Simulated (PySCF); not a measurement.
**A base run of SrAs (quartet) and its variants**

A base run and a few variants of its settings.

The runs use PySCF 2.14.0; method and basis as typed in the scripts.

4 further runs of the same task are left out: 4 that didn't finish.

### Step 1. Where the work starts

SrAs (quartet): 2 atoms, charge 0, spin multiplicity 4.

Bond lengths: Sr1–As2 2.885 Å.

### Step 2. The base run

Input file input.py:

```python
from pyscf import gto, dft
from pyscf.geomopt.geometric_solver import optimize

mol = gto.M(
    atom='Sr 0 0 0; As 0 0 2.885',
    basis='crenbl',
    ecp={'Sr': 'crenbl', 'As': 'crenbl'},
    charge=0,
    spin=3,
    verbose=4,
)
mf = dft.UKS(mol, xc='lc_wpbe')
mf.kernel()
g = mf.nuc_grad_method()
g.grid_response = True
mol_eq = optimize(g.as_scanner(), maxsteps=30)
print('optimised geometry (angstrom)')
print(mol_eq.tostring('raw'))
print('orbital energies (hartree):', [e[max(0, n-3):n+3].round(4) for e, n in zip(mf.mo_energy, mol.nelec)])
```

On the command line:

```bash
OMP_NUM_THREADS=1 python input.py
```

Its log is not repeated here.

Base result: at the starting geometry E(SCF) = -145.218922 Eh, 12 cycles, ⟨S²⟩ = 3.764, optimised bond 3.312 Å in 7 steps; the optimisation lowers the energy by 0.395 eV.

The quartet is typed in the script; nothing here shows that it is the ground state.

### Step 3. Density fitting def2-universal-jkfit

Edit 1 changes density fitting: none → def2-universal-jkfit.

Changes to input.py since step 2:

```diff
@@ -12,2 +12,3 @@
 mf = dft.UKS(mol, xc='lc_wpbe')
+mf = mf.density_fit(auxbasis='def2-universal-jkfit')
 mf.kernel()
```

On the command line:

```bash
OMP_NUM_THREADS=1 python input.py
```

Log:

```text
PySCF version 2.14.0

[INPUT] verbose = 4
[INPUT] num. atoms = 2
[INPUT] num. electrons = 25
[INPUT] charge = 0
[INPUT] spin (= nelec alpha-beta = 2S) = 3
[INPUT] symmetry False subgroup None
[INPUT] Mole.unit = angstrom
[INPUT] Symbol           X                Y                Z      unit          X                Y                Z       unit  Magmom
[INPUT]  1 Sr     0.000000000000   0.000000000000   0.000000000000 AA    0.000000000000   0.000000000000   0.000000000000 Bohr   0.0
[INPUT]  2 As     0.000000000000   0.000000000000   2.885000000000 AA    0.000000000000   0.000000000000   5.451859869370 Bohr   0.0

nuclear repulsion = 27.513546494974
number of shells = 20
number of NR pGTOs = 52
number of NR cGTOs = 52
basis = crenbl
ecp = {'Sr': 'crenbl', 'As': 'crenbl'}

******** <class 'pyscf.df.df_jk.DFUKS'> ********
method = DFUKS
initial guess = minao
damping factor = 0
level_shift factor = 0
DIIS = <class 'pyscf.scf.diis.CDIIS'>
diis_start_cycle = 1
diis_space = 8
diis_damp = 0
SCF conv_tol = 1e-09
SCF conv_tol_grad = None
SCF max_cycles = 50
direct_scf = False
number electrons alpha = 14  beta = 11
XC library pyscf.dft.libxc version 7.0.0
    S. Lehtola, C. Steigemann, M. J.T. Oliveira, and M. A.L. Marques.,  SoftwareX 7, 1–5 (2018)
XC functionals = lc_wpbe
    O. A. Vydrov and G. E. Scuseria.,  J. Chem. Phys. 125, 234109 (2006)
radial grids:
    Treutler-Ahlrichs [JCP 102, 346 (1995); DOI:10.1063/1.469408] (M4) radial grids

becke partition: Becke, JCP 88, 2547 (1988); DOI:10.1063/1.454033
pruning grids: <function nwchem_prune>
grids dens level: 3
symmetrized grids: False
atomic radii adjust function: <function treutler_atomic_radii_adjust>
small_rho_cutoff = 0
Set gradient conv threshold to 3.16228e-05
tot grids = 42336
Create RSH-DF object <pyscf.df.df.DF object> for omega=0.4
******** <class 'pyscf.df.df.DF'> ********
auxbasis = auxmol.basis = def2-universal-jkfit
init E= -134.043742818735
[... the frontier-level lines of each cycle are left out ...]

cycle= 1 E= -145.184349191091  delta_E= -11.1  |g|= 0.385  |ddm|= 6.91
cycle= 2 E= -145.210841015892  delta_E= -0.0265  |g|= 0.195  |ddm|= 0.723
cycle= 3 E= -145.216809770764  delta_E= -0.00597  |g|= 0.0316  |ddm|= 0.159
cycle= 4 E= -145.218030646072  delta_E= -0.00122  |g|= 0.00981  |ddm|= 0.135
cycle= 5 E= -145.218624404981  delta_E= -0.000594  |g|= 0.00565  |ddm|= 0.112
cycle= 6 E= -145.218946193709  delta_E= -0.000322  |g|= 0.00209  |ddm|= 0.129
cycle= 7 E= -145.218981892006  delta_E= -3.57e-05  |g|= 0.000932  |ddm|= 0.0353
cycle= 8 E= -145.218989831837  delta_E= -7.94e-06  |g|= 0.000328  |ddm|= 0.0182
cycle= 9 E= -145.218990656392  delta_E= -8.25e-07  |g|= 7.07e-05  |ddm|= 0.007
cycle= 10 E= -145.21899068123  delta_E= -2.48e-08  |g|= 2.33e-05  |ddm|= 0.00102
cycle= 11 E= -145.218990684104  delta_E= -2.87e-09  |g|= 5.83e-06  |ddm|= 0.000383
cycle= 12 E= -145.21899068425  delta_E= -1.47e-10  |g|= 1.99e-06  |ddm|= 8.78e-05
Extra cycle  E= -145.218990684261  delta_E= -1.09e-11  |g|= 9.69e-07  |ddm|= 2.18e-05
converged SCF energy = -145.218990684261  <S^2> = 3.7636298  2S+1 = 4.0068091
Create scanner for <class 'pyscf.df.grad.uks.Gradients'>
Create scanner for <class 'pyscf.df.df_jk.DFUKS'>
input.py

Current date and time:

#|     Arguments passed to driver run_optimizer():      |#
logIni                    <dir>
maxiter                   30
----------------------------------------------------------
Custom engine selected.
Bonds will be generated from interatomic distances less than 1.20 times sum of covalent radii
6 internal coordinates being used (instead of 6 Cartesians)
Internal coordinate system (atoms numbered from 1):
Distance 1-2
Translation-X 1-2
Translation-Y 1-2
Translation-Z 1-2
Rotation-A 1-2
Rotation-B 1-2
Rotation-C 1-2
> ===== Optimization Info: ====
> Job type: Energy minimization
> Maximum number of optimization cycles: 30
> Initial / maximum trust radius (Angstrom): 0.100 / 0.300
> Convergence Criteria:
> Will converge when all 5 criteria are reached:
>  |Delta-E| < 1.00e-06
>  RMS-Grad  < 3.00e-04
>  Max-Grad  < 4.50e-04
>  RMS-Disp  < 1.20e-03
>  Max-Disp  < 1.80e-03
> === End Optimization Info ===

Geometry optimization cycle 1
Cartesian coordinates (Angstrom)
 Atom        New coordinates             dX        dY        dZ
  Sr   0.000000   0.000000   0.000000    0.000000  0.000000  0.000000
  As   0.000000   0.000000   2.885000    0.000000  0.000000  0.000000

WARN: Mole.unit (angstrom) is changed to Bohr

New geometry
   1 Sr     0.000000000000   0.000000000000   0.000000000000 AA    0.000000000000   0.000000000000   0.000000000000 Bohr
   2 As     0.000000000000   0.000000000000   2.885000000000 AA    0.000000000000   0.000000000000   5.451859869370 Bohr

******** <class 'pyscf.scf.hf.DFUKS_Scanner'> ********
method = DFUKS_Scanner
initial guess = minao
damping factor = 0
level_shift factor = 0
DIIS = <class 'pyscf.scf.diis.CDIIS'>
diis_start_cycle = 1
diis_space = 8
diis_damp = 0
SCF conv_tol = 1e-09
SCF conv_tol_grad = None
SCF max_cycles = 50
direct_scf = False
number electrons alpha = 14  beta = 11
XC library pyscf.dft.libxc version 7.0.0
    S. Lehtola, C. Steigemann, M. J.T. Oliveira, and M. A.L. Marques.,  SoftwareX 7, 1–5 (2018)
XC functionals = lc_wpbe
    O. A. Vydrov and G. E. Scuseria.,  J. Chem. Phys. 125, 234109 (2006)
radial grids:
    Treutler-Ahlrichs [JCP 102, 346 (1995); DOI:10.1063/1.469408] (M4) radial grids

becke partition: Becke, JCP 88, 2547 (1988); DOI:10.1063/1.454033
pruning grids: <function nwchem_prune>
grids dens level: 3
symmetrized grids: False
atomic radii adjust function: <function treutler_atomic_radii_adjust>
small_rho_cutoff = 0
Set gradient conv threshold to 3.16228e-05
tot grids = 42336
Create RSH-DF object <pyscf.df.df.DF object> for omega=0.4
******** <class 'pyscf.df.df.DF'> ********
auxbasis = auxmol.basis = def2-universal-jkfit
init E= -145.218990684261
cycle= 1 E= -145.218990684265  delta_E= -3.44e-12  |g|= 5.54e-07  |ddm|= 1.18e-05
Extra cycle  E= -145.218990684266  delta_E= -1.19e-12  |g|= 3.36e-07  |ddm|= 6.65e-06
converged SCF energy = -145.218990684266  <S^2> = 3.7636297  2S+1 = 4.006809

******** <class 'pyscf.grad.rhf.Gradients_Scanner'> for <class 'pyscf.scf.hf.DFUKS_Scanner'> ********
unit = Eh/Bohr
grid_response = True
--------------- DFUKS_Scanner gradients ---------------
         x                y                z
0 Sr    -0.0000000000    -0.0000000000     0.0443657157
1 As     0.0000000000     0.0000000000    -0.0443657160
----------------------------------------------
cycle 1: E = -145.218990684  dE = -145.219  norm(grad) = 0.0627426
Step    0 : Gradient = 4.437e-02/4.437e-02 (rms/max) Energy = -145.2189906843
[... 219 lines left out ...]
Create RSH-DF object <pyscf.df.df.DF object> for omega=0.4
******** <class 'pyscf.df.df.DF'> ********
auxbasis = auxmol.basis = def2-universal-jkfit
init E= -145.232882474799
cycle= 1 E= -145.233517417365  delta_E= -0.000635  |g|= 0.00106  |ddm|= 0.0107
cycle= 2 E= -145.233518850189  delta_E= -1.43e-06  |g|= 0.000411  |ddm|= 0.00416
cycle= 3 E= -145.233519156399  delta_E= -3.06e-07  |g|= 0.000245  |ddm|= 0.00173
cycle= 4 E= -145.233519618361  delta_E= -4.62e-07  |g|= 0.000148  |ddm|= 0.00264
cycle= 5 E= -145.23351982447  delta_E= -2.06e-07  |g|= 8.62e-05  |ddm|= 0.00212
cycle= 6 E= -145.233519866915  delta_E= -4.24e-08  |g|= 3.05e-05  |ddm|= 0.00176
cycle= 7 E= -145.233519876482  delta_E= -9.57e-09  |g|= 4.34e-06  |ddm|= 0.000849
cycle= 8 E= -145.233519876594  delta_E= -1.12e-10  |g|= 1.28e-06  |ddm|= 6.83e-05
Extra cycle  E= -145.233519876602  delta_E= -7.7e-12  |g|= 6.94e-07  |ddm|= 1.12e-05
converged SCF energy = -145.233519876602  <S^2> = 3.7834661  2S+1 = 4.0166982

******** <class 'pyscf.grad.rhf.Gradients_Scanner'> for <class 'pyscf.scf.hf.DFUKS_Scanner'> ********
unit = Eh/Bohr
grid_response = True
--------------- DFUKS_Scanner gradients ---------------
         x                y                z
0 Sr    -0.0000000000     0.0000000000     0.0002151549
1 As     0.0000000000    -0.0000000000    -0.0002151549
----------------------------------------------
cycle 5: E = -145.233519877  dE = -3.86598e-05  norm(grad) = 0.000304275
Step    4 : Displace = 1.189e-02/1.189e-02 (rms/max) Trust = 2.828e-01 (+) Grad = 2.152e-04/2.152e-04 (rms/max) E (change) = -145.2335198766 (-3.866e-05) Quality = 1.110
Hessian Eigenvalues: 2.96852e-02 5.00000e-02 5.00000e-02 ... 5.00000e-02 5.00000e-02 5.00000e-02

Geometry optimization cycle 6
Cartesian coordinates (Angstrom)
 Atom        New coordinates             dX        dY        dZ
  Sr   0.000000   0.000000  -0.213489    0.000000 -0.000000 -0.001918
  As  -0.000000  -0.000000   3.098489   -0.000000  0.000000  0.001918
New geometry
   1 Sr     0.000000000000   0.000000000000  -0.213488646075 AA    0.000000000000   0.000000000000  -0.403435071786 Bohr
   2 As    -0.000000000000  -0.000000000000   3.098488662126 AA   -0.000000000000  -0.000000000000   5.855294971489 Bohr

******** <class 'pyscf.scf.hf.DFUKS_Scanner'> ********
method = DFUKS_Scanner
initial guess = minao
damping factor = 0
level_shift factor = 0
DIIS = <class 'pyscf.scf.diis.CDIIS'>
diis_start_cycle = 1
diis_space = 8
diis_damp = 0
SCF conv_tol = 1e-09
SCF conv_tol_grad = None
SCF max_cycles = 50
direct_scf = False
number electrons alpha = 14  beta = 11
XC library pyscf.dft.libxc version 7.0.0
    S. Lehtola, C. Steigemann, M. J.T. Oliveira, and M. A.L. Marques.,  SoftwareX 7, 1–5 (2018)
XC functionals = lc_wpbe
    O. A. Vydrov and G. E. Scuseria.,  J. Chem. Phys. 125, 234109 (2006)
radial grids:
    Treutler-Ahlrichs [JCP 102, 346 (1995); DOI:10.1063/1.469408] (M4) radial grids

becke partition: Becke, JCP 88, 2547 (1988); DOI:10.1063/1.454033
pruning grids: <function nwchem_prune>
grids dens level: 3
symmetrized grids: False
atomic radii adjust function: <function treutler_atomic_radii_adjust>
small_rho_cutoff = 0
Set gradient conv threshold to 3.16228e-05
tot grids = 42336
Create RSH-DF object <pyscf.df.df.DF object> for omega=0.4
******** <class 'pyscf.df.df.DF'> ********
auxbasis = auxmol.basis = def2-universal-jkfit
init E= -145.233408764555
cycle= 1 E= -145.233520568255  delta_E= -0.000112  |g|= 0.000171  |ddm|= 0.00169
cycle= 2 E= -145.233520605991  delta_E= -3.77e-08  |g|= 6.68e-05  |ddm|= 0.000668
cycle= 3 E= -145.233520620023  delta_E= -1.4e-08  |g|= 4.02e-05  |ddm|= 0.000284
cycle= 4 E= -145.233520633163  delta_E= -1.31e-08  |g|= 2.4e-05  |ddm|= 0.000447
cycle= 5 E= -145.233520638957  delta_E= -5.79e-09  |g|= 1.36e-05  |ddm|= 0.000369
cycle= 6 E= -145.233520640787  delta_E= -1.83e-09  |g|= 4.87e-06  |ddm|= 0.000273
cycle= 7 E= -145.233520641024  delta_E= -2.37e-10  |g|= 6.78e-07  |ddm|= 0.000135
Extra cycle  E= -145.233520641026  delta_E= -1.56e-12  |g|= 3.55e-07  |ddm|= 5.51e-06
converged SCF energy = -145.233520641026  <S^2> = 3.7837845  2S+1 = 4.0168567

******** <class 'pyscf.grad.rhf.Gradients_Scanner'> for <class 'pyscf.scf.hf.DFUKS_Scanner'> ********
unit = Eh/Bohr
grid_response = True
--------------- DFUKS_Scanner gradients ---------------
         x                y                z
0 Sr    -0.0000000000    -0.0000000000     0.0000093630
1 As     0.0000000000     0.0000000000    -0.0000093629
----------------------------------------------
cycle 6: E = -145.233520641  dE = -7.64424e-07  norm(grad) = 1.32412e-05
Step    5 : Displace = 1.918e-03/1.918e-03 (rms/max) Trust = 3.000e-01 (+) Grad = 9.363e-06/9.363e-06 (rms/max) E (change) = -145.2335206410 (-7.644e-07) Quality = 0.980
Hessian Eigenvalues: 2.83934e-02 5.00000e-02 5.00000e-02 ... 5.00000e-02 5.00000e-02 5.00000e-02

Geometry optimization cycle 7
Cartesian coordinates (Angstrom)
 Atom        New coordinates             dX        dY        dZ
  Sr   0.000000   0.000000  -0.213576    0.000000  0.000000 -0.000087
  As  -0.000000  -0.000000   3.098576   -0.000000 -0.000000  0.000087
New geometry
   1 Sr     0.000000000000   0.000000000000  -0.213575897998 AA    0.000000000000   0.000000000000  -0.403599954024 Bohr
   2 As    -0.000000000000  -0.000000000000   3.098575910556 AA   -0.000000000000  -0.000000000000   5.855459847126 Bohr

******** <class 'pyscf.scf.hf.DFUKS_Scanner'> ********
method = DFUKS_Scanner
initial guess = minao
damping factor = 0
level_shift factor = 0
DIIS = <class 'pyscf.scf.diis.CDIIS'>
diis_start_cycle = 1
diis_space = 8
diis_damp = 0
SCF conv_tol = 1e-09
SCF conv_tol_grad = None
SCF max_cycles = 50
direct_scf = False
number electrons alpha = 14  beta = 11
XC library pyscf.dft.libxc version 7.0.0
    S. Lehtola, C. Steigemann, M. J.T. Oliveira, and M. A.L. Marques.,  SoftwareX 7, 1–5 (2018)
XC functionals = lc_wpbe
    O. A. Vydrov and G. E. Scuseria.,  J. Chem. Phys. 125, 234109 (2006)
radial grids:
    Treutler-Ahlrichs [JCP 102, 346 (1995); DOI:10.1063/1.469408] (M4) radial grids

becke partition: Becke, JCP 88, 2547 (1988); DOI:10.1063/1.454033
pruning grids: <function nwchem_prune>
grids dens level: 3
symmetrized grids: False
atomic radii adjust function: <function treutler_atomic_radii_adjust>
small_rho_cutoff = 0
Set gradient conv threshold to 3.16228e-05
tot grids = 42336
Create RSH-DF object <pyscf.df.df.DF object> for omega=0.4
******** <class 'pyscf.df.df.DF'> ********
auxbasis = auxmol.basis = def2-universal-jkfit
init E= -145.233515485361
cycle= 1 E= -145.23352064021  delta_E= -5.15e-06  |g|= 7.81e-06  |ddm|= 7.67e-05
cycle= 2 E= -145.23352064029  delta_E= -7.99e-11  |g|= 3.08e-06  |ddm|= 3.05e-05
Extra cycle  E= -145.233520640321  delta_E= -3.1e-11  |g|= 1.84e-06  |ddm|= 1.55e-05
converged SCF energy = -145.233520640321  <S^2> = 3.783793  2S+1 = 4.016861

******** <class 'pyscf.grad.rhf.Gradients_Scanner'> for <class 'pyscf.scf.hf.DFUKS_Scanner'> ********
unit = Eh/Bohr
grid_response = True
--------------- DFUKS_Scanner gradients ---------------
         x                y                z
0 Sr     0.0000000000     0.0000000000    -0.0000005055
1 As    -0.0000000000    -0.0000000000     0.0000005054
----------------------------------------------
cycle 7: E = -145.23352064  dE = 7.05228e-10  norm(grad) = 7.14796e-07
Step    6 : Displace = 8.725e-05/8.725e-05 (rms/max) Trust = 3.000e-01 (=) Grad = 5.054e-07/5.055e-07 (rms/max) E (change) = -145.2335206403 (+7.052e-10) Quality = -0.457
Hessian Eigenvalues: 2.83934e-02 5.00000e-02 5.00000e-02 ... 5.00000e-02 5.00000e-02 5.00000e-02
Converged! =D

    #| If this code has benefited your research, please support us by citing: |#
    #| Wang, L.-P.; Song, C.C. (2016) "Geometry optimization made simple with |#
    #| translation and rotation coordinates", J. Chem, Phys. 144, 214108.     |#
    #|                                     |#
optimised geometry (angstrom)
Sr          0.00000000        0.00000000       -0.21357590
As         -0.00000000       -0.00000000        3.09857591
orbital energies (hartree): [array([-0.3117, -0.3086, -0.2138,  0.0035,  0.0035,  0.0333]), array([-1.0525, -0.6007, -0.2555, -0.0248, -0.0084, -0.0084])]
```

Wall time 29 s (1 thread of Arm Neoverse V1, shared host).

The density fitting (def2-universal-jkfit) was meant as a poor choice; here it moves the energy by under 1 mEh. This run: at the starting geometry E(SCF) = -145.218991 Eh, 12 cycles, ⟨S²⟩ = 3.764, optimised bond 3.312 Å in 7 steps; the optimisation lowers the energy by 0.395 eV.

Relaxation path:

```tsv
step	energy from step 1 (hartree)
1	0.000000
2	-0.011216
3	-0.013982
4	-0.014491
5	-0.014529
6	-0.014530
7	-0.014530
```

The bond:

```tsv
bond	before (Å)	after (Å)	change (Å)
Sr1–As2	2.885	3.312	+0.427
```

(Part 1 of 3 ends here.)
